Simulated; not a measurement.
# CdS with a defect (Ba on a Cd site): a single-point run

Wanted: field gradients for CdS with a defect (Ba on a Cd site).

Computed with an electronic-structure code (DFT, PBE, plane-wave PAW, default files, scalar-relativistic, unless a step's input says otherwise).

### Step 1. The starting structure

It takes space group P3m1 (No. 156, trigonal). The conventional cell has a = 8.300 Å, b = 8.300 Å, c = 13.474 Å, α = 90.00°, β = 90.00°, γ = 120.00°. Around Ba (site symmetry 3m) lie 4 S at 2.53 to 2.54 Å. Around Cd (site symmetry 3m) lie 4 S at 2.53 to 2.54 Å. Cd (site symmetry m) is surrounded by 4 S at 2.53 to 2.54 Å. Only part of the 16 independent sites is listed.

Coordinates:

```
Ba Cd S
1.0
     8.30000    0.00000    0.00000
    -4.15000    7.18801    0.00000
     0.00000    0.00000   13.47400
Ba Cd S
1 15 16
Direct
  0.16667 0.33333 0.00000
  0.16667 0.33333 0.50000
  0.16667 0.83333 0.00000
  0.16667 0.83333 0.50000
  0.66667 0.33333 0.00000
  0.66667 0.33333 0.50000
  0.66667 0.83333 0.00000
  0.66667 0.83333 0.50000
  0.33333 0.16667 0.25000
  0.33333 0.16667 0.75000
  0.33333 0.66667 0.25000
  0.33333 0.66667 0.75000
  0.83333 0.16667 0.25000
  0.83333 0.16667 0.75000
  0.83333 0.66667 0.25000
  0.83333 0.66667 0.75000
  0.16667 0.33333 0.18750
  0.16667 0.33333 0.68750
  0.16667 0.83333 0.18750
  0.16667 0.83333 0.68750
  0.66667 0.33333 0.18750
  0.66667 0.33333 0.68750
  0.66667 0.83333 0.18750
  0.66667 0.83333 0.68750
  0.33333 0.16667 0.43750
  0.33333 0.16667 0.93750
  0.33333 0.66667 0.43750
  0.33333 0.66667 0.93750
  0.83333 0.16667 0.43750
  0.83333 0.16667 0.93750
  0.83333 0.66667 0.43750
  0.83333 0.66667 0.93750
```

### Step 2. Input and run

input.yaml reads:

```yaml
crystal:
  lattice:
    - [8.3, 0.0, 0.0]
    - [-4.15, 7.1880108514, 0.0]
    - [0.0, 0.0, 13.474]
  atoms:
    - { symbol: Ba, position: [0.1666666666, 0.3333333334, 0.0] }
    - { symbol: Cd, position: [0.1666666666, 0.3333333334, 0.5] }
    - { symbol: Cd, position: [0.1666666666, 0.8333333334, 0.0] }
    - { symbol: Cd, position: [0.1666666666, 0.8333333334, 0.5] }
    - { symbol: Cd, position: [0.6666666666, 0.3333333334, 0.0] }
    - { symbol: Cd, position: [0.6666666666, 0.3333333334, 0.5] }
    - { symbol: Cd, position: [0.6666666666, 0.8333333334, 0.0] }
    - { symbol: Cd, position: [0.6666666666, 0.8333333334, 0.5] }
    - { symbol: Cd, position: [0.3333333334, 0.1666666666, 0.25] }
    - { symbol: Cd, position: [0.3333333334, 0.1666666666, 0.75] }
    - { symbol: Cd, position: [0.3333333334, 0.6666666666, 0.25] }
    - { symbol: Cd, position: [0.3333333334, 0.6666666666, 0.75] }
    - { symbol: Cd, position: [0.8333333334, 0.1666666666, 0.25] }
    - { symbol: Cd, position: [0.8333333334, 0.1666666666, 0.75] }
    - { symbol: Cd, position: [0.8333333334, 0.6666666666, 0.25] }
    - { symbol: Cd, position: [0.8333333334, 0.6666666666, 0.75] }
    - { symbol: S, position: [0.1666666666, 0.3333333334, 0.1875] }
    - { symbol: S, position: [0.1666666666, 0.3333333334, 0.6875] }
    - { symbol: S, position: [0.1666666666, 0.8333333334, 0.1875] }
    - { symbol: S, position: [0.1666666666, 0.8333333334, 0.6875] }
    - { symbol: S, position: [0.6666666666, 0.3333333334, 0.1875] }
    - { symbol: S, position: [0.6666666666, 0.3333333334, 0.6875] }
    - { symbol: S, position: [0.6666666666, 0.8333333334, 0.1875] }
    - { symbol: S, position: [0.6666666666, 0.8333333334, 0.6875] }
    - { symbol: S, position: [0.3333333334, 0.1666666666, 0.4375] }
    - { symbol: S, position: [0.3333333334, 0.1666666666, 0.9375] }
    - { symbol: S, position: [0.3333333334, 0.6666666666, 0.4375] }
    - { symbol: S, position: [0.3333333334, 0.6666666666, 0.9375] }
    - { symbol: S, position: [0.8333333334, 0.1666666666, 0.4375] }
    - { symbol: S, position: [0.8333333334, 0.1666666666, 0.9375] }
    - { symbol: S, position: [0.8333333334, 0.6666666666, 0.4375] }
    - { symbol: S, position: [0.8333333334, 0.6666666666, 0.9375] }
kpoints:
  mp_grid: { grid: [3, 3, 2] }
scf:
  occupations: { method: fermi_dirac, width: 0.01 }
  max_iter: 2
hamiltonian:
  xc: pbe
  pseudopotentials: { kind: paw }
output:
  forces: true
  stress: true
  populations: true
  efg:
    quadrupole_moments_barn: { Ba: 0.236, S: -0.0694 }
    contact_densities: true
```

Command:

```sh
$ dft run input.yaml --threads 4 --pin off --max-ram 8192MiB --backend cpu --events-out ev --progress --plain --runs-dir out
```

Standard output:

```text
Warning: RAYON_NUM_THREADS=4 ignored (pool sized by the plan → 4); use --threads N
Cd, Ba: output.efg is read without spin–orbit coupling, which moves field gradients at and beside such atoms by some per cent and up to a factor of two; PAW files take it under magnetization.noncollinear and magnetization.spin_orbit
Engine: dft, aarch64-unknown-linux-gnu
Pseudopotentials: kind: paw
Pseudopotential: Ba, paw, valence charge 10, recommended cutoff 420 eV (normal), Ba.paw
Pseudopotential: Cd, paw, valence charge 20, recommended cutoff 420 eV (normal), Cd.paw
Pseudopotential: S, paw, valence charge 6, recommended cutoff 420 eV (normal), S.paw
Functional definition: PBE
  parameter kappa = 0.804
  parameter beta = 0.06672455060314922
  exchange = pbe_x(kappa = kappa, mu = beta*pi^2/3)
  correlation = pbe_c(beta = beta)
Crystal: 32 atoms, lattice volume = 803.865 Å³
Basis set: ecut = 420 eV, 15669 PW (Γ), exchange–correlation on 120×120×192 points (8 copies of the dense FFT grid, shifted against one another)
Bands: 244, of which v1, the nominal top of the filled ones, is band 203 counted from 1 (202 counted from 0)
Symmetry: 6 space group operations
Space group: P3m1 (ITA 156), of the structure as read, at distance tolerance 9.3e-5 Å
k-points: 6 of 18 (time reversal used)
Non-local potential: Ba, projectors of the file, l = 0: 3, l = 1: 2, l = 2: 2, l = 3: 2
Non-local potential: Cd, projectors of the file, l = 0: 3, l = 1: 2, l = 2: 2, l = 3: 1
Non-local potential: S, projectors of the file, l = 0: 2, l = 1: 2, l = 2: 2
PAW form: soft (Blöchl's): semilocal exchange-correlation on the pseudo side does not see the compensation charge
PAW one-centre angular grid: Ba, 194 points (default); XC on 64 Gauss nodes
PAW one-centre angular grid: Cd, 590 points (default); XC on 64 Gauss nodes
PAW one-centre angular grid: S, 110 points (default); XC on 64 Gauss nodes
Initial density: superposition of atomic densities (neutral atoms: chi_scale 0, normalization atom), corrected by the library's trained network
Initial wavefunctions: pseudopotential atomic-orbital guess
Functional: x = pbe(κ = 0.804, μ = 0.2195149727645171), c = pbe(β = 0.06672455060314922)
SCF iter   1: F=—  HF=-144219.379909 eV  |F-HF|=—  |Δ(HF+E_count)|=         —  Δρ=1.02e-3  dr2=1.97e-2  ethr=1.77e-3  ⟨swp⟩=10.7  Hψ=16114  notcnv=0
preconditioner: auto → Resta (q_TF=auto, 2.435 Å⁻¹)  ε∞=4.8  [insulator: Δε(μ)=1.374 eV  Ē_g=11.285 eV  σ=0.010 eV  W_gap=1.00  n_scr=196 (ndim 8)  ℏωp=22.1 eV  f_vac=0.121  D(μ)=0.00/eV (n_scr^D=0)  ε∞_Penn≈4.8]
SCF iter   2: F=—  HF=-144219.375896 eV  |F-HF|=—  |Δ(HF+E_count)|=   4.01e-3  Δρ=5.23e-4  dr2=4.63e-3  ethr=4.86e-6  ⟨swp⟩=5.2  Hψ=8043  notcnv=0
Error: did not converge after 2 iterations: dr2 = 4.63e-3 (threshold 1.00e-7), under the density mixer `msr1`, which `scf.mixing.algorithm: auto` chose by the deck's other keys (type `scf.mixing.algorithm: msr1` to keep it); raise `scf.max_iter`, which need not help a stalled SCF, or adjust the mixing (`scf.mixing`) or, under a smearing, its width (`scf.occupations.width`, in either direction: another width is another result); this SCF holds its density and magnetisation to the symmetry operations that it keeps, and cannot end on a state that breaks one of them: if the state sought breaks one, re-run with `crystal.symmetry.detect: false`, without `crystal.symmetry.time_reversal: true`, on a non-collinear deck whose state breaks time reversal, with `crystal.symmetry.time_reversal: false` beside it (there exact exchange or a DFT+U term alone can polarise the run; a magnetic state wants starting moments), where the deck allows it (that run may end on another state, and need not converge either); this run sums exchange and correlation on more points than the dense box has (`basis.xc_grid`), where a deck that converges on the dense box may not converge: try another level (where the key is left out runs that use forces, runs that use the stress, dielectric runs by a finite field, finite-displacement phonons, runs of phonons.displacement_patterns under a GGA or a meta-GGA, phonons by method: dfpt, dielectric runs by the response, runs on support functions, runs on PAW files under a meta-GGA or a hybrid on one, runs at kind: all_electron or under a hybrid on a GGA, runs under a text's formulas of a gradient, and runs on PAW files that evaluate rPW86 or Becke's exchange or LYP's correlation can take a finer level, which can go by the root key accuracy; a number is taken as typed), or, where it is served, `1`, the dense box, on which forces and the stress change with where the atoms sit on the grid; a lower level also moves a field's Born charges, by the response (dielectric, § Limitations, in the input reference) or by a finite field; under a meta-GGA, try another mixer (`scf.mixing.algorithm: anderson` or `broyden`); mind that the stability of the state on which such a run converges can go unchecked at the default of `scf.lower_state_search`; see `basis.xc_grid`, Limitations — the other mixer that `auto` picks from is left to try (`scf.mixing.algorithm: broyden`); it can need more iterations, either can converge an SCF that the other leaves open, and the two can end on different states; the input reference at `scf.mixing.algorithm` says more, and from which start to try it
```

Wall time 31 s (4 threads of Arm Neoverse V2, shared host); peak memory 3.6 GiB.

### Step 3. Diagnosis

The SCF did not converge in 2 cycles. The density residual dr2 fell from 0.0197 to 0.00463 eV (threshold 1.0e-7) and was still falling. Nothing that it prints is a result.

Look at the input: scf.max_iter is 2. The run was allowed too few self-consistency cycles to reach its threshold.

Remedy: delete scf.max_iter (the default then holds).

### Step 4. Second try

Besides the cure, the input differs in output requests.

Edit input.yaml of step 2 so:

```diff
@@ -42,3 +42,2 @@
   occupations: { method: fermi_dirac, width: 0.01 }
-  max_iter: 2
 hamiltonian:
@@ -53 +52,5 @@
     contact_densities: true
+  write_density: true
+  write_potential: true
+  elf: true
+  volumetric_format: npy
```

Command:

```sh
$ dft run input.yaml --threads 4 --pin off --max-ram 8192MiB --backend cpu --events-out ev --progress --plain --runs-dir out
```

From the output:

```text
[...]
Basis set: ecut = 420 eV, 15669 PW (Γ), exchange–correlation on 120×120×192 points (8 copies of the dense FFT grid, shifted against one another)
[...]
k-points: 6 of 18 (time reversal used)
[...]
SCF iter   1: F=—  HF=-144219.371394 eV  |F-HF|=—  |Δ(HF+E_count)|=         —  Δρ=1.01e-3  dr2=1.97e-2  ethr=1.77e-3  ⟨swp⟩=5.3  Hψ=5002  notcnv=0  defer=116
preconditioner: auto → Resta (q_TF=auto, 2.435 Å⁻¹)  ε∞=4.8  [insulator: Δε(μ)=1.374 eV  Ē_g=11.292 eV  σ=0.010 eV  W_gap=1.00  n_scr=196 (ndim 8)  ℏωp=22.1 eV  f_vac=0.121  D(μ)=0.00/eV (n_scr^D=0)  ε∞_Penn≈4.8]
SCF iter   2: F=—  HF=-144219.375891 eV  |F-HF|=—  |Δ(HF+E_count)|=   4.50e-3  Δρ=5.49e-4  dr2=4.77e-3  ethr=4.85e-6  ⟨swp⟩=3.0  Hψ=3380  notcnv=0  defer=210
[...]
SCF iter   7: F=—  HF=-144219.376077 eV  |F-HF|=—  |Δ(HF+E_count)|=   1.40e-6  Δρ=3.02e-6  dr2=1.15e-7  ethr=2.89e-10  ⟨swp⟩=2.0  Hψ=2350  notcnv=0  defer=210
SCF iter   8: F=-144219.376077 eV  HF=-144219.376077 eV  |F-HF|=5.68e-9  |Δ(HF+E_count)|=   1.93e-7  Δρ=1.16e-6  dr2=1.17e-8  ethr=2.46e-11  ⟨swp⟩=17.3  Hψ=12318  notcnv=0
[...]
SCF converged after 8 iterations
Free energy (F): -144219.376077 eV
[...]
E sigma→0 (E₀):  -144219.376077 eV
Fermi energy:    7.488065 eV
[...]
  P = ⅓ Tr σ = 4.8570 GPa (48.570 kbar)
[...]
```

Wall time 50 s (4 threads of Arm Neoverse V2, shared host); peak memory 3.9 GiB.

Residuals of both tries. The quantity is the density residual dr2, in eV.

```csv
cycle,first try,second try
1,0.0197,0.0197
2,0.00463,0.00477
3,-,5.2e-4
4,-,8.9e-5
5,-,1.2e-5
6,-,1.2e-6
7,-,1.1e-7
8,-,1.2e-8
```

Site by site (atoms counted from 1): 11 of 16, those nearest the defect, the farthest of each element and the two largest gradients.

```csv
site,atoms,distance from the defect (Å),V_zz (10²¹ V/m²),η,C_Q (MHz)
Ba,1,0.00,-0.45,0.00,-2.57 (¹³⁷Ba)
S17,17,2.53,-9.26,0.00,15.5 (³³S)
S26,"26, 28, 30",2.54,-9.44,0.02,15.8 (³³S)
Cd9,"9, 11, 13",4.13,-0.75,0.26,–
Cd10,"10, 12, 14",4.13,-0.38,0.03,–
Cd3,"3, 5, 7",4.15,-0.90,0.36,–
S18,18,4.21,0.35,0.00,-0.585 (³³S)
S19,"19, 21, 23",4.86,-0.13,0.11,0.222 (³³S)
S32,32,4.87,<0.01,–,≈0 (³³S)
S31,31,7.60,0.26,0.00,-0.434 (³³S)
Cd4,"4, 6, 8",7.91,-0.44,0.04,–
```

Conventions: |V_zz| ≥ |V_yy| ≥ |V_xx|, η = (V_xx − V_yy)/V_zz, C_Q = eQV_zz/h. Nuclear quadrupole moments: year-2017 set (Pyykkö). A dash under C_Q marks elements without a common quadrupolar isotope.

### Step 5. Summary of results

| quantity | value |
| --- | --- |
| first try | not converged, 2 SCF cycles |
| cause | too low a cap on iterations |
| second try | converged, 8 SCF cycles |
| energy (zero set by the potentials) | -144219.3761 eV |
| pressure | 4.86 GPa |
| gap on the mesh | 1.38 eV |
| largest force | 3.915 eV/Å |
| largest V_zz in size | 9.44 × 10²¹ V/m² at S26 |

What this shows: With the input mended the run converges in 8 SCF cycles. The largest force in the second run is 3.915 eV/Å, so the atoms are not at their relaxed places.

These are semilocal Kohn-Sham gaps, which aren't the measured quantity. Such gaps usually fall short of the measured ones.
